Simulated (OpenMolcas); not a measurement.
**Pt⁶⁺ among point charges: CASSCF and CASPT2 levels and susceptibility**

How does a field of 8 point charges split the states of Pt⁶⁺, and what χT follows?

The numbers are computed with OpenMolcas 26.06 (state-averaged CASSCF and CASPT2, spin-orbit coupling by RASSI with atomic mean-field integrals), except any that are marked as measured or tabulated.

### 1 The system

| Quantity | Value |
| --- | --- |
| Species | Pt⁶⁺ (platinum, Z = 78, 72 electrons) |
| Basis | ANO-RCC-VTZP [8s7p5d3f1g], 84 functions |
| Scalar Hamiltonian | DKH2, point nucleus |
| Inactive shells | 1s 2s 2p 3s 3p 3d 4s 4p 4d 4f 5s 5p |
| Active space | 4 electrons in 5 orbitals (5d) |
| Some configurations of this space | 5d4 |
| Orbitals | optimised for each spin and parity, averaged over all roots |

The outer shells:

5d4
```
5d [↑ ][↑ ][↑ ][↑ ][  ]
```

The ion sits among 8 point charges of -1 e arranged as a cube (Oh), 2.27 Å from the ion.

The work runs as a chain of OpenMolcas steps in one folder; each step below is one input file. Labels, J, g values, rates, χT and fits are worked out afterwards by a script from the matrices that RASSI stores. The input lists half of the charges; inversion (Group=XYZ) makes the rest.

### 2 GATEWAY and SEWARD: basis and integrals

File a.inp:

```
&GATEWAY
Coord
1

Pt 0.0 0.0 0.0
Basis=ANO-RCC-VTZP
Group=XYZ
NoMove
AngMom=0.0 0.0 0.0
AMFI
XField
4 Angstrom 0
1.310585 1.310585 1.310585 -1.000000
1.310585 1.310585 -1.310585 -1.000000
1.310585 -1.310585 1.310585 -1.000000
1.310585 -1.310585 -1.310585 -1.000000
&SEWARD
```

Run with:

```console
> OMP_NUM_THREADS=1 MOLCAS_MEM=1689 MOLCAS_PROJECT=a pymolcas a.inp > a.log
```

Output:

```text
Basis set label: PT.ANO-RCC...8S7P5D3F1G.

      Electronic valence basis set:
      ------------------
      Associated Effective Charge  78.000000 au
      Associated Actual Charge     78.000000 au
      Nuclear Model: Point charge

      Shell  nPrim  nBasis  Cartesian Spherical Contaminant
         s      24       8        X
         p      21       7        X
         d      15       5                 X
         f      11       3                 X
         g       4       1                 X
                  Relativistic Douglas-Kroll-Hess integrals:
                    - DKH order of Hamiltonian: 2
                    - DKH order of Properties : 0
                  Atomic mean-field integrals
```

### 3 Reference wave functions, quintets of even parity, 5 roots

File a.inp:

```
&RASSCF
FileOrb=start.orb
Symmetry=1
Spin=5
nActEl=4 0 0
Inactive=15 19
Ras2=5 0
CIRoot=5 5 1
SDav=5
CIMx=300
Iter=120 100
PrWF=0.3
OrbListing=Nothing
MaxOrb=0
>>> COPY $Project.JobIph JOB001
```

start.orb holds the contracted functions of the basis, ordered by shell, or the orbitals of the step before.

Output (excerpt; [...] marks lines left out):

```text
[...]
      Number of active orbitals                  5
[...]
      Spin quantum number                      2.0
[...]
      Active orbitals                            5   0
[...]
      Number of CSFs                             5
      Number of root(s) required                 5
[...]
      Convergence after  8 iterations
[...]
      Natural orbitals and occupation numbers for root  1
      sym 1:   1.000000   1.000000   1.000000   0.000000   1.000000
      Natural orbitals and occupation numbers for root  2
      sym 1:  -0.000000   1.000000   1.000000   1.000000   1.000000
      Natural orbitals and occupation numbers for root  3
      sym 1:   1.000000   0.000000   1.000000   1.000000   1.000000
::    RASSCF root number  1 Total energy: -18398.70750921
::    RASSCF root number  2 Total energy: -18398.70750921
::    RASSCF root number  3 Total energy: -18398.70750921
::    RASSCF root number  4 Total energy: -18398.70057250
::    RASSCF root number  5 Total energy: -18398.70057250
```

### 4 CASSCF: triplets of even parity, 45 roots

File a.inp:

```
&RASSCF
FileOrb=start.orb
Symmetry=1
Spin=3
nActEl=4 0 0
Inactive=15 19
Ras2=5 0
CIRoot=45 45 1
SDav=45
CIMx=300
Iter=120 100
PrWF=0.3
OrbListing=Nothing
MaxOrb=0
>>> COPY $Project.JobIph JOB002
```

Run with:

```console
> OMP_NUM_THREADS=1 MOLCAS_MEM=1689 MOLCAS_PROJECT=a pymolcas a.inp > a.log
```

Output (excerpt; [...] marks lines left out):

```text
[...]
      Number of active orbitals                  5
[...]
      Spin quantum number                      1.0
[...]
      Active orbitals                            5   0
[...]
      Number of CSFs                            45
      Number of root(s) required                45
[...]
      Convergence after  7 iterations
[...]
      Natural orbitals and occupation numbers for root  1
      sym 1:   0.676126   0.449704   1.415460   0.374579   1.084131
      Natural orbitals and occupation numbers for root  2
      sym 1:   0.381455   0.384177   0.969196   0.741591   1.523582
      Natural orbitals and occupation numbers for root  3
      sym 1:   0.452206   0.673301   1.411556   0.374664   1.088273
::    RASSCF root number  1 Total energy: -18398.61498591
::    RASSCF root number  2 Total energy: -18398.61498591
::    RASSCF root number  3 Total energy: -18398.61498591
[...]
::    RASSCF root number 27 Total energy: -18398.58326756
::    RASSCF root number 28 Total energy: -18398.58315289
::    RASSCF root number 29 Total energy: -18398.58315289
::    RASSCF root number 30 Total energy: -18398.58315289
```

### 5 Reference wave functions, singlets of even parity, 50 roots

File a.inp:

```
&RASSCF
FileOrb=start.orb
Symmetry=1
Spin=1
nActEl=4 0 0
Inactive=15 19
Ras2=5 0
CIRoot=50 50 1
SDav=50
CIMx=300
Iter=120 100
PrWF=0.3
OrbListing=Nothing
MaxOrb=0
>>> COPY $Project.JobIph JOB003
```

Run with:

```console
> OMP_NUM_THREADS=1 MOLCAS_MEM=1689 MOLCAS_PROJECT=a pymolcas a.inp > a.log
```

Output (excerpt; [...] marks lines left out):

```text
[...]
      Number of active orbitals                  5
[...]
      Spin quantum number                      0.0
[...]
      Active orbitals                            5   0
[...]
      Number of CSFs                            50
      Number of root(s) required                50
[...]
      Convergence after  7 iterations
[...]
      Natural orbitals and occupation numbers for root  1
      sym 1:   0.191459   0.191459   1.712811   0.191459   1.712811
      Natural orbitals and occupation numbers for root  2
      sym 1:   0.181284   0.957014   1.689648   0.144233   1.027821
      Natural orbitals and occupation numbers for root  3
      sym 1:   0.953621   0.186105   1.686472   0.142763   1.031038
::    RASSCF root number  1 Total energy: -18398.57263356
::    RASSCF root number  2 Total energy: -18398.56906982
::    RASSCF root number  3 Total energy: -18398.56906982
[...]
::    RASSCF root number 27 Total energy: -18398.51538528
::    RASSCF root number 28 Total energy: -18398.51538528
::    RASSCF root number 29 Total energy: -18398.49565123
::    RASSCF root number 30 Total energy: -18398.49449532
```

### 6 RASSI: spin-orbit coupling between the states

File a.inp:

```
&RASSI
NrOfJobIphs=3 5 45 50
1 2 3 4 5
1 2 3 4 5 6 7 8 9 10 11 12 13 14 15 16 17 18 19 20 21 22 23 24 25 26 27
28 29 30 31 32 33 34 35 36 37 38 39 40 41 42 43 44 45
1 2 3 4 5 6 7 8 9 10 11 12 13 14 15 16 17 18 19 20 21 22 23 24 25 26 27
28 29 30 31 32 33 34 35 36 37 38 39 40 41 42 43 44 45 46 47 48 49 50
IphNames
JOB001
JOB002
JOB003
EJob
SpinOrbit
DIPRint=1.0
SOCoupling=1000.0
Subsets=2
Property=9
'ANGMOM' 1 'ANGMOM' 2 'ANGMOM' 3 'MLTPL  1' 1 'MLTPL  1' 2 'MLTPL  1' 3
'AMFI' 1 'AMFI' 2 'AMFI' 3
SOProperty=3
'ANGMOM' 1 'ANGMOM' 2 'ANGMOM' 3
```

Output (excerpt; [...] marks lines left out):

```text
SPIN-FREE ENERGIES:
  (Shifted by EMIN (a.u.) =     -18398.7075092108)
 SF State       Relative EMIN(au)   Rel lowest level(eV)    D:o, cm**(-1)      L_eff
     1             0.0000000000        0.0000000000              0.0000         2.0
     2             0.0000000000        0.0000000000              0.0000         2.0
     3             0.0000000000        0.0000000000              0.0000         2.0
     4             0.0069367099        0.1887574910           1522.4318         2.0
     5             0.0069367099        0.1887574910           1522.4318         2.0
     6             0.0925232978        2.5176871942          20306.5167         4.8
     7             0.0925232978        2.5176871942          20306.5167         4.8
     8             0.0925232978        2.5176871942          20306.5167         4.8
     9             0.0949505926        2.5837372502          20839.2463         4.9
    10             0.0949505926        2.5837372502          20839.2463         4.9
[...]
Eigenvalues of complex Hamiltonian:
   -----------------------------------
  (Shifted by EMIN (a.u.) =     -18398.7075092108)
 SO State       Relative EMIN(au)   Rel lowest level(eV)    D:o, cm**(-1)     J-value
     1            -0.0939131234        0.0000000000              0.0000         0.0
     2            -0.0622058633        0.8627985024           6958.9392         0.9
     3            -0.0622058633        0.8627985025           6958.9392         0.7
     4            -0.0622058633        0.8627985024           6958.9392         0.8
     5            -0.0367226780        1.5562312992          12551.8519         1.7
     6            -0.0367226780        1.5562312992          12551.8519         1.8
     7            -0.0367226780        1.5562312992          12551.8519         1.2
     8            -0.0344474073        1.6181445700          13051.2161         1.7
     9            -0.0344474073        1.6181445700          13051.2161         1.5
    10            -0.0175092272        2.0790559295          16768.7169         2.0
    11            -0.0175092272        2.0790559295          16768.7169         3.0
[...]
```

These steps took 23 s in all on 1 thread of Arm Neoverse V2, shared host.

States without spin-orbit coupling:

| state | degeneracy | E (cm-1) | free-ion L (%) |
| --- | --- | --- | --- |
| 5T2 | 3 | 0 | D (100) |
| 5E | 2 | 1522 | D (100) |
| 3T1 | 3 | 20307 | H (91) |
| 3T2 | 3 | 20839 | H (96) |
| 3T1 | 3 | 21654 | H (84) |
| 3E | 2 | 21960 | H (99) |
| 3T1 | 3 | 23754 | P (69) |
| 3T2 | 3 | 24496 | F (76) |
| 3T1 | 3 | 24925 | F (61) |
| 3A2 | 1 | 25093 | F (100) |
| 3T2 | 3 | 25799 | G (80) |
| 3E | 2 | 26568 | G (98) |
| 3A1 | 1 | 27268 | G (100) |
| 3T1 | 3 | 27293 | G (83) |
| 1A1 | 1 | 29602 | I (73) |
| 1T1 | 3 | 30384 | I (85) |
| 1T2 | 3 | 31131 | I (98) |
| 1A2 | 1 | 32366 | I (100) |
| 1E | 2 | 32383 | I (74) |
| 1T2 | 3 | 32571 | I (95) |
| 3T2 | 3 | 33100 | D (99) |
| 1A1 | 1 | 33125 | G (69) |
| 1T1 | 3 | 33571 | G (85) |
| 3E | 2 | 33887 | D (99) |

With spin-orbit coupling:

```
E (cm-1)  Degeneracy  Label  2S+1
     0.0           1     A1     5
    6959           3     T1     5
   12552           3     T2     5
   13051           2      E     5
   16769           3     T1     5
   17247           3     T2     5
   17859           1     A2     5
   19632           3     T2     5
   19676           2      E     5
   19715           1     A1     5
   19724           3     T1     5
   27629           1     A1     3
   29616           3     T1     3
   29675           2      E     3
   30064           1     A1     3
   30092           3     T2     3
   34296           1     A2     3
   35048           3     T2     3
   35544           3     T1     3
   36342           3     T2     3
   36563           2      E     3
   36717           3     T1     3
   37383           3     T1     3
   37423           3     T2     3
```

The table of states holds 24 of 43 computed; the rest, higher up, is left out.

Powder χT (cm³ K/mol): 0.00 at 2 K, 0.00 at 5 K, 0.00 at 10 K, 0.00 at 20 K, 0.01 at 50 K, 0.01 at 100 K, 0.02 at 150 K, 0.02 at 200 K, 0.03 at 250 K, 0.03 at 300 K.

A ligand-field fit to the states below 45000 cm-1 gives 10Dq = -1530 cm-1, B = 1000 cm-1 and C = 4192 cm-1 (C/B = 4.19), with a deviation of 22 cm-1.

### 7 CASPT2: IPEA 0.25, imaginary shift 0.1 (closed shells correlated: 5s 5p)

File a.inp:

```
>>> COPY JOB001 $Project.JobIph
&CASPT2
Multistate=5 1 2 3 4 5
NoMult
Frozen=14 16
IPEA=0.25
Imaginary=0.1
MaxIter=60
WThr=0.0 0.3 0.05
PrWF=0.5
NoMix
>>> COPY JOB002 $Project.JobIph
&CASPT2
Multistate=45 1 2 3 4 5 6 7 8 9 10 11 12 13 14 15 16 17 18 19 20 21 22
23 24 25 26 27 28 29 30 31 32 33 34 35 36 37 38 39 40 41 42 43 44 45
NoMult
Frozen=14 16
IPEA=0.25
Imaginary=0.1
MaxIter=60
WThr=0.0 0.3 0.05
PrWF=0.5
NoMix
>>> COPY JOB003 $Project.JobIph
&CASPT2
Multistate=50 1 2 3 4 5 6 7 8 9 10 11 12 13 14 15 16 17 18 19 20 21 22
23 24 25 26 27 28 29 30 31 32 33 34 35 36 37 38 39 40 41 42 43 44 45 46
47 48 49 50
NoMult
Frozen=14 16
IPEA=0.25
Imaginary=0.1
MaxIter=60
WThr=0.0 0.3 0.05
PrWF=0.5
NoMix
```

Output (excerpt; [...] marks lines left out):

```text
[...]
      Active orbitals                            5   0
[...]
      E2 (Variational):          -0.2622418653
      Total energy:          -18398.9697510760
[...]
::    CASPT2 Root  1     Total energy: -18398.96975108
::    CASPT2 Root  2     Total energy: -18398.96974912
[...]
::    CASPT2 Root 27     Total energy: -18398.80308225
::    CASPT2 Root 28     Total energy: -18398.80281428
::    CASPT2 Root 29     Total energy: -18398.78698996
::    CASPT2 Root 30     Total energy: -18398.78513354
```

This run: 15 s of run time, 1 thread of Arm Neoverse V2, shared host.

SS-CASPT2: lowest energy less the reference's lowest, -0.2622 hartree; reference weights 0.953 to 0.965.

States without spin-orbit coupling:

| state | degeneracy | E (cm-1) | free-ion L (%) |
| --- | --- | --- | --- |
| 5T2 | 3 | 0 | D (100) |
| 5E | 2 | 1714 | D (100) |
| 3T1 | 3 | 18754 | H (91) |
| 3T2 | 3 | 19116 | H (96) |
| 3T1 | 3 | 19712 | H (84) |
| 3E | 2 | 20191 | H (99) |
| 3T1 | 3 | 20669 | P (69) |
| 3T2 | 3 | 21679 | F (76) |
| 3T1 | 3 | 22124 | F (61) |
| 3A2 | 1 | 22324 | F (100) |
| 3T2 | 3 | 22866 | G (80) |
| 3E | 2 | 23789 | G (98) |
| 3A1 | 1 | 24457 | G (100) |
| 3T1 | 3 | 24673 | G (83) |
| 1A1 | 1 | 27988 | I (73) |
| 1T1 | 3 | 28296 | I (85) |
| 1T2 | 3 | 28575 | I (98) |
| 3T2 | 3 | 28671 | D (99) |
| 3E | 2 | 29493 | D (99) |
| 1A2 | 1 | 29617 | I (100) |
| 1E | 2 | 29761 | I (74) |
| 1A1 | 1 | 29906 | G (69) |
| 1T2 | 3 | 29942 | I (95) |
| 1T1 | 3 | 30323 | G (85) |

With spin-orbit coupling:

| E (cm-1) | Degeneracy | Label | 2S+1 |
| --- | --- | --- | --- |
| 0 | 1 | A1 | 5 |
| 7720 | 3 | T1 | 5 |
| 13430 | 3 | T2 | 5 |
| 13990 | 2 | E | 5 |
| 17430 | 3 | T1 | 5 |
| 17920 | 3 | T2 | 5 |
| 18560 | 1 | A2 | 5 |
| 19760 | 3 | T2 | 5 |
| 19780 | 2 | E | 5 |
| 19840 | 3 | T1 | 5 |
| 19910 | 1 | A1 | 5 |
| 27140 | 1 | A1 | 3 |
| 29290 | 3 | T1 | 3 |
| 29320 | 2 | E | 3 |
| 29550 | 3 | T2 | 3 |
| 29600 | 1 | A1 | 3 |
| 32810 | 1 | A2 | 3 |
| 33570 | 3 | T2 | 3 |
| 34090 | 3 | T1 | 3 |
| 34470 | 3 | T2 | 3 |
| 34690 | 2 | E | 3 |
| 36010 | 3 | T1 | 3 |
| 36320 | 2 | E | 3 |
| 36350 | 3 | T2 | 3 |

Powder χT (cm³ K/mol): 0.00 at 2 K, 0.00 at 5 K, 0.00 at 10 K, 0.00 at 20 K, 0.00 at 50 K, 0.01 at 100 K, 0.01 at 150 K, 0.02 at 200 K, 0.02 at 250 K, 0.03 at 300 K.

### 8 The methods side by side

A. CASSCF
B. SS-CASPT2, IPEA 0.25, imaginary shift 0.1 (closed shells correlated: 5s 5p)

| method | ground state | first state of that spin (cm-1) | first gap with spin-orbit (cm-1) | χT at 300 K |
| --- | --- | --- | --- | --- |
| A | 5T2 | 5E 1522 | 6958.9 | 0.03 |
| B | 5T2 | 5E 1714 | 7720.9 | 0.03 |

### 9 What came out

| quantity | value |
| --- | --- |
| method | SS-CASPT2, IPEA 0.25, imaginary shift 0.1 (closed shells correlated: 5s 5p) |
| spin-free ground state | 5T2, 3-fold in its orbital part |
| first state of the same spin within the active space | 5E at 1710 cm⁻¹ |
| lowest level | 1-fold A1 |
| next level | 7720.9 cm⁻¹ |
| χT at 300 K | 0.03 cm³ K/mol |
| effective moment at 300 K | 0.48 μB |

Cost by method:

| method | time of its own steps | time with the reference |
| --- | --- | --- |
| A. CASSCF | 23 s | 23 s |
| B. SS-CASPT2, IPEA 0.25, imaginary shift 0.1, +5s 5p | 15 s | 38 s |

Times are of one thread on a shared host.

In words: The spin-free ground state (5T2) comes to 100 % from free-ion D terms and keeps the highest spin of the shell. χT at 300 K is 0.03, against 3.01 cm³ K/mol for the spin alone, so spin-orbit coupling lowers it. An active space of the d shell alone favours high spin; real ions in strong fields can be low spin. CASPT2 does not keep the components of a term degenerate, and the means are used. The field of point charges can differ much from that of real complexes. With metal d orbitals alone active, the gaps between spin states are rough; where two lie within a few thousand cm-1, their order is open. This is an electrostatic model: the charges have no orbitals.
